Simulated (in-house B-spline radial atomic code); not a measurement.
# Rn: RPA and G0W0 on different mean-field starts

G0W0 and RPA are one-shot methods. How much does the choice of start matter for Rn?

Method: RPA, second order, AC-SOSEX and G0W0 (contour deformation) on a non-relativistic mean field, all electrons; no spin-orbit coupling, Breit or QED terms. Code: an in-house B-spline radial atomic code, version 1.

**1. Starting point**

| Item | Value |
| --- | --- |
| element | radon (Z = 86) |
| charge | 0 |
| electrons | 86 |
| configuration | [Xe] 4f14 5d10 6s2 6p6 |
| Hamiltonian | non-relativistic, point nucleus |
| starts | Hartree-Fock, LDA (VWN5), PBE, PBE0, r2SCAN, HSE06, B3LYP, SCAN, TPSS, BHandHLYP, CAM-B3LYP, LC-ωPBE, ωB97X, PBEsol, BLYP, r2SCAN0, exchange-only LDA |

The outer shells:

Rn
```
[Xe] core
4f [↑↓][↑↓][↑↓][↑↓][↑↓][↑↓][↑↓]
5d [↑↓][↑↓][↑↓][↑↓][↑↓]
6s [↑↓]
6p [↑↓][↑↓][↑↓]
```

**2. Run with the Hartree-Fock start**

Settings, as recorded:

```ini
Z = 86
electrons = 86.0
configuration = [Xe] 4f14 5d10 6s2 6p6
hamiltonian = nr
method = hf
lmax = 9
spin_polarised = False
box_radius = 40.0
intervals = 59
```

On the command line:

```bash
> python run_gw.py task.json out
```

The settings of every run stand in task.json; they run in order.

From the run's result record (rounded, not every field):

```text
{
  "status": "converged",
  "energies [hartree]": {
    "mean_field": -21866.77223,
    "exx_total": -21866.77224,
    "exchange": -387.5037786,
    "rpa": -6.860843,
    "rpa_summed": -6.6584538,
    "direct_second_order": -7.6483206,
    "second_order_exchange": 1.8872378,
    "sosex": 1.7943006
  },
  "rpa_by_multipole [hartree]": [-1.21935, -2.25848, -1.18017, -0.832394, -0.49375, -0.321322, -0.18621, -0.0999757, -0.0439786, -0.0165534, -0.00509173, -0.00105592, -0.000120411],
  "polarisability [bohr^3: independent particles, RPA]": [34.7741, 21.8516],
  "gap [hartree]": 0.4314436,
  "levels [hartree]": [
    {"name": "6p", "occ": 1, "e": -0.4280071, "sx": -0.6374978, "vxc": -0.6374978, "sc": -0.02299326, "z": 0.9412995, "qp": -0.4523352, "tail": -0.001334875}
  ]
}
```

Run time: 7.4 s. Hardware: 1 thread, shared host.

In the record, exx_total is the Hartree-Fock functional on the start's orbitals, rpa_summed the RPA energy up to lmax and rpa the same with the tail beyond it, gap the smallest same-spin excitation energy of the start. For a level, e is the start's value, sx and sc the exchange and correlation self-energies, vxc the start's own term, z the quasi-particle weight, and qp = e + sx − vxc + sc + tail. Deeper levels of weight under 0.85 meet poles of the self-energy and are not shown.

The 6p level moves from -11.65 to -12.31 eV (weight 0.94).

The largest part of the RPA energy comes from multipole 1 (34 % of the sum).

**3. Run with the LDA (VWN5) start**

The settings differ from step 2 so:

```diff
@@ -4,3 +4,3 @@
 hamiltonian = nr
-method = hf
+method = lda,vwn
 lmax = 9
```

From the record:

```text
{
  "status": "converged",
  "energies [hartree]": {
    "mean_field": -21861.34686,
    "exx_total": -21866.69867,
    "exchange": -387.2670369,
    "rpa": -7.3522122,
    "rpa_summed": -7.1457243,
    "direct_second_order": -8.4006561,
    "second_order_exchange": 2.052737,
    "sosex": 1.9242346
  },
  "rpa_by_multipole [hartree]": [-1.32314, -2.43475, -1.26978, -0.892791, -0.523245, -0.337234, -0.19328, -0.103075, -0.0451294, -0.016926, -0.00518398, -0.00106991, -0.000121161],
  "polarisability [bohr^3: independent particles, RPA]": [60.9825, 31.1007],
  "gap [hartree]": 0.2769791,
  "levels [hartree]": [
    {"name": "6p", "occ": 1, "e": -0.2931797, "sx": -0.6488351, "vxc": -0.5247765, "sc": -0.01000964, "z": 0.8510743, "qp": -0.4285338, "tail": -0.001285814}
  ]
}
```

It took 7.2 s on 1 thread, shared host.

G0W0 moves 6p down by 3.68 eV, to -11.66 eV.

**4. Run with the PBE start**

The settings differ from step 3 so:

```diff
@@ -4,3 +4,3 @@
 hamiltonian = nr
-method = lda,vwn
+method = pbe,pbe
 lmax = 9
```

From the record:

```text
{
  "status": "converged",
  "energies [hartree]": {
    "mean_field": -21870.57685,
    "exx_total": -21866.72466,
    "exchange": -387.3628687,
    "rpa": -7.3447221,
    "rpa_summed": -7.1381663,
    "direct_second_order": -8.3887683,
    "second_order_exchange": 2.0516256,
    "sosex": 1.9233709
  },
  "rpa_by_multipole [hartree]": [-1.31789, -2.43315, -1.26914, -0.892663, -0.523155, -0.337281, -0.193322, -0.103111, -0.045142, -0.0169308, -0.00518642, -0.0010709, -0.000121286],
  "polarisability [bohr^3: independent particles, RPA]": [61.4029, 31.3615],
  "gap [hartree]": 0.2710701,
  "levels [hartree]": [
    {"name": "6p", "occ": 1, "e": -0.287753, "sx": -0.6457113, "vxc": -0.5143389, "sc": -0.008426317, "z": 0.8438619, "qp": -0.4288229, "tail": -0.001271252}
  ]
}
```

Wall time 7.1 s (1 thread, shared host).

Highest level 6p: -7.83 eV in the start, -11.67 eV after G0W0, weight 0.84.

**5. Run with the PBE0 start**

The settings differ from step 4 so:

```diff
@@ -4,3 +4,3 @@
 hamiltonian = nr
-method = pbe,pbe
+method = pbe0
 lmax = 9
```

From the record:

```text
{
  "status": "converged",
  "energies [hartree]": {
    "mean_field": -21870.94792,
    "exx_total": -21866.74591,
    "exchange": -387.4150088,
    "rpa": -7.2110959,
    "rpa_summed": -7.005563,
    "direct_second_order": -8.1740833,
    "second_order_exchange": 2.0034706,
    "sosex": 1.8869368
  },
  "rpa_by_multipole [hartree]": [-1.29071, -2.38419, -1.24439, -0.876033, -0.515271, -0.333095, -0.191504, -0.102324, -0.0448557, -0.0168377, -0.0051636, -0.0010672, -0.000121075],
  "polarisability [bohr^3: independent particles, RPA]": [50.3632, 27.521],
  "gap [hartree]": 0.3263611,
  "levels [hartree]": [
    {"name": "6p", "occ": 1, "e": -0.3317764, "sx": -0.6459134, "vxc": -0.5591849, "sc": -0.0168651, "z": 0.8925544, "qp": -0.4367003, "tail": -0.00133039}
  ]
}
```

It took 7.1 s on 1 thread, shared host.

G0W0 moves 6p down by 2.86 eV, to -11.88 eV.

**6. Run with the r2SCAN start**

The settings differ from step 5 so:

```diff
@@ -4,3 +4,3 @@
 hamiltonian = nr
-method = pbe0
+method = r2scan
 lmax = 9
```

From the record:

```text
{
  "status": "converged",
  "energies [hartree]": {
    "mean_field": -21871.24048,
    "exx_total": -21866.74392,
    "exchange": -387.4100529,
    "rpa": -7.2575156,
    "rpa_summed": -7.0534375,
    "direct_second_order": -8.2628281,
    "second_order_exchange": 2.0201554,
    "sosex": 1.8978454
  },
  "rpa_by_multipole [hartree]": [-1.30132, -2.40825, -1.25355, -0.880931, -0.516239, -0.332905, -0.190874, -0.101798, -0.0445509, -0.0167134, -0.00512431, -0.0010594, -0.000120248],
  "polarisability [bohr^3: independent particles, RPA]": [54.9506, 28.4992],
  "gap [hartree]": 0.2997989,
  "levels [hartree]": [
    {"name": "6p", "occ": 1, "e": -0.299437, "sx": -0.6471236, "vxc": -0.5265096, "sc": -0.01283927, "z": 0.8749194, "qp": -0.4341495, "tail": -0.00125925}
  ]
}
```

Wall time 7.1 s (1 thread, shared host).

Highest level 6p: -8.15 eV in the start, -11.81 eV after G0W0, weight 0.87.

**7. Run with the HSE06 start**

The settings differ from step 6 so:

```diff
@@ -4,3 +4,3 @@
 hamiltonian = nr
-method = r2scan
+method = hse06
 lmax = 9
```

From the record:

```text
{
  "status": "converged",
  "energies [hartree]": {
    "mean_field": -21870.48827,
    "exx_total": -21866.74832,
    "exchange": -387.4088038,
    "rpa": -7.223896,
    "rpa_summed": -7.0183024,
    "direct_second_order": -8.1981944,
    "second_order_exchange": 2.0099903,
    "sosex": 1.8913523
  },
  "rpa_by_multipole [hartree]": [-1.29168, -2.39026, -1.24701, -0.877907, -0.515959, -0.33342, -0.191623, -0.102375, -0.0448731, -0.0168435, -0.00516501, -0.00106756, -0.000121114],
  "polarisability [bohr^3: independent particles, RPA]": [54.2406, 28.9367],
  "gap [hartree]": 0.3041079,
  "levels [hartree]": [
    {"name": "6p", "occ": 1, "e": -0.3162499, "sx": -0.6443791, "vxc": -0.5406609, "sc": -0.01418916, "z": 0.8783933, "qp": -0.4354661, "tail": -0.001308774}
  ]
}
```

Run time: 15 s. Hardware: 1 thread, shared host.

Highest level 6p: -8.61 eV in the start, -11.85 eV after G0W0, weight 0.88.

**8. Run with the B3LYP start**

The settings differ from step 7 so:

```diff
@@ -4,3 +4,3 @@
 hamiltonian = nr
-method = hse06
+method = b3lyp
 lmax = 9
```

From the record:

```text
{
  "status": "converged",
  "energies [hartree]": {
    "mean_field": -21871.48127,
    "exx_total": -21866.73702,
    "exchange": -387.389175,
    "rpa": -7.2390661,
    "rpa_summed": -7.0333943,
    "direct_second_order": -8.2186061,
    "second_order_exchange": 2.0127815,
    "sosex": 1.8940255
  },
  "rpa_by_multipole [hartree]": [-1.29823, -2.39415, -1.2492, -0.878987, -0.516675, -0.333811, -0.191799, -0.102441, -0.0448943, -0.0168511, -0.00516591, -0.00106747, -0.000121073],
  "polarisability [bohr^3: independent particles, RPA]": [53.5789, 29.0262],
  "gap [hartree]": 0.308523,
  "levels [hartree]": [
    {"name": "6p", "occ": 1, "e": -0.3214577, "sx": -0.6449805, "vxc": -0.545894, "sc": -0.01434443, "z": 0.8816329, "qp": -0.4362004, "tail": -0.001311696}
  ]
}
```

It took 7.3 s on 1 thread, shared host.

Highest level 6p: -8.75 eV in the start, -11.87 eV after G0W0, weight 0.88.

**9. Run with the SCAN start**

The settings differ from step 8 so:

```diff
@@ -4,3 +4,3 @@
 hamiltonian = nr
-method = b3lyp
+method = scan,scan
 lmax = 9
```

From the record:

```text
{
  "status": "converged",
  "energies [hartree]": {
    "mean_field": -21872.15352,
    "exx_total": -21866.73298,
    "exchange": -387.4140365,
    "rpa": -7.2595592,
    "rpa_summed": -7.0555727,
    "direct_second_order": -8.2658024,
    "second_order_exchange": 2.0197338,
    "sosex": 1.8975854
  },
  "rpa_by_multipole [hartree]": [-1.30311, -2.40873, -1.25374, -0.880838, -0.516225, -0.332823, -0.190816, -0.101753, -0.0445304, -0.016706, -0.00512135, -0.0010585, -0.000120096],
  "polarisability [bohr^3: independent particles, RPA]": [54.6476, 28.4705],
  "gap [hartree]": 0.2990823,
  "levels [hartree]": [
    {"name": "6p", "occ": 1, "e": -0.2990587, "sx": -0.6491774, "vxc": -0.5299738, "sc": -0.01273006, "z": 0.8749451, "qp": -0.4322509, "tail": -0.001258565}
  ]
}
```

Run time: 7.3 s. Hardware: 1 thread, shared host.

The 6p level moves from -8.14 to -11.76 eV (weight 0.87).

**10. Run with the TPSS start**

The settings differ from step 9 so:

```diff
@@ -4,3 +4,3 @@
 hamiltonian = nr
-method = scan,scan
+method = tpss,tpss
 lmax = 9
```

From the record:

```text
{
  "status": "converged",
  "energies [hartree]": {
    "mean_field": -21870.18105,
    "exx_total": -21866.73768,
    "exchange": -387.3603004,
    "rpa": -7.3212796,
    "rpa_summed": -7.1152875,
    "direct_second_order": -8.353229,
    "second_order_exchange": 2.0430843,
    "sosex": 1.9167103
  },
  "rpa_by_multipole [hartree]": [-1.31242, -2.4265, -1.26521, -0.889695, -0.521456, -0.336224, -0.192749, -0.102798, -0.044998, -0.0168781, -0.00517259, -0.00106861, -0.000121105],
  "polarisability [bohr^3: independent particles, RPA]": [59.1284, 30.3618],
  "gap [hartree]": 0.2784283,
  "levels [hartree]": [
    {"name": "6p", "occ": 1, "e": -0.2916378, "sx": -0.6457898, "vxc": -0.5173741, "sc": -0.009633635, "z": 0.8524717, "qp": -0.4309509, "tail": -0.001263829}
  ]
}
```

Run time: 7.2 s. Hardware: 1 thread, shared host.

The 6p level moves from -7.94 to -11.73 eV (weight 0.85).

**11. Run with the BHandHLYP start**

The settings differ from step 10 so:

```diff
@@ -4,3 +4,3 @@
 hamiltonian = nr
-method = tpss,tpss
+method = bhandhlyp
 lmax = 9
```

From the record:

```text
{
  "status": "converged",
  "energies [hartree]": {
    "mean_field": -21871.44389,
    "exx_total": -21866.7585,
    "exchange": -387.4454558,
    "rpa": -7.0883288,
    "rpa_summed": -6.8838829,
    "direct_second_order": -7.9848394,
    "second_order_exchange": 1.9609618,
    "sosex": 1.8537094
  },
  "rpa_by_multipole [hartree]": [-1.26696, -2.33958, -1.22155, -0.860368, -0.507673, -0.328967, -0.189662, -0.101509, -0.0445512, -0.0167398, -0.00513836, -0.00106312, -0.000120827],
  "polarisability [bohr^3: independent particles, RPA]": [44.1538, 25.5789],
  "gap [hartree]": 0.365992,
  "levels [hartree]": [
    {"name": "6p", "occ": 1, "e": -0.3682115, "sx": -0.6436815, "vxc": -0.5903459, "sc": -0.01993672, "z": 0.9148333, "qp": -0.442824, "tail": -0.001340086}
  ]
}
```

Wall time 7.2 s (1 thread, shared host).

Highest level 6p: -10.02 eV in the start, -12.05 eV after G0W0, weight 0.91.

[end of part 1 of 2]
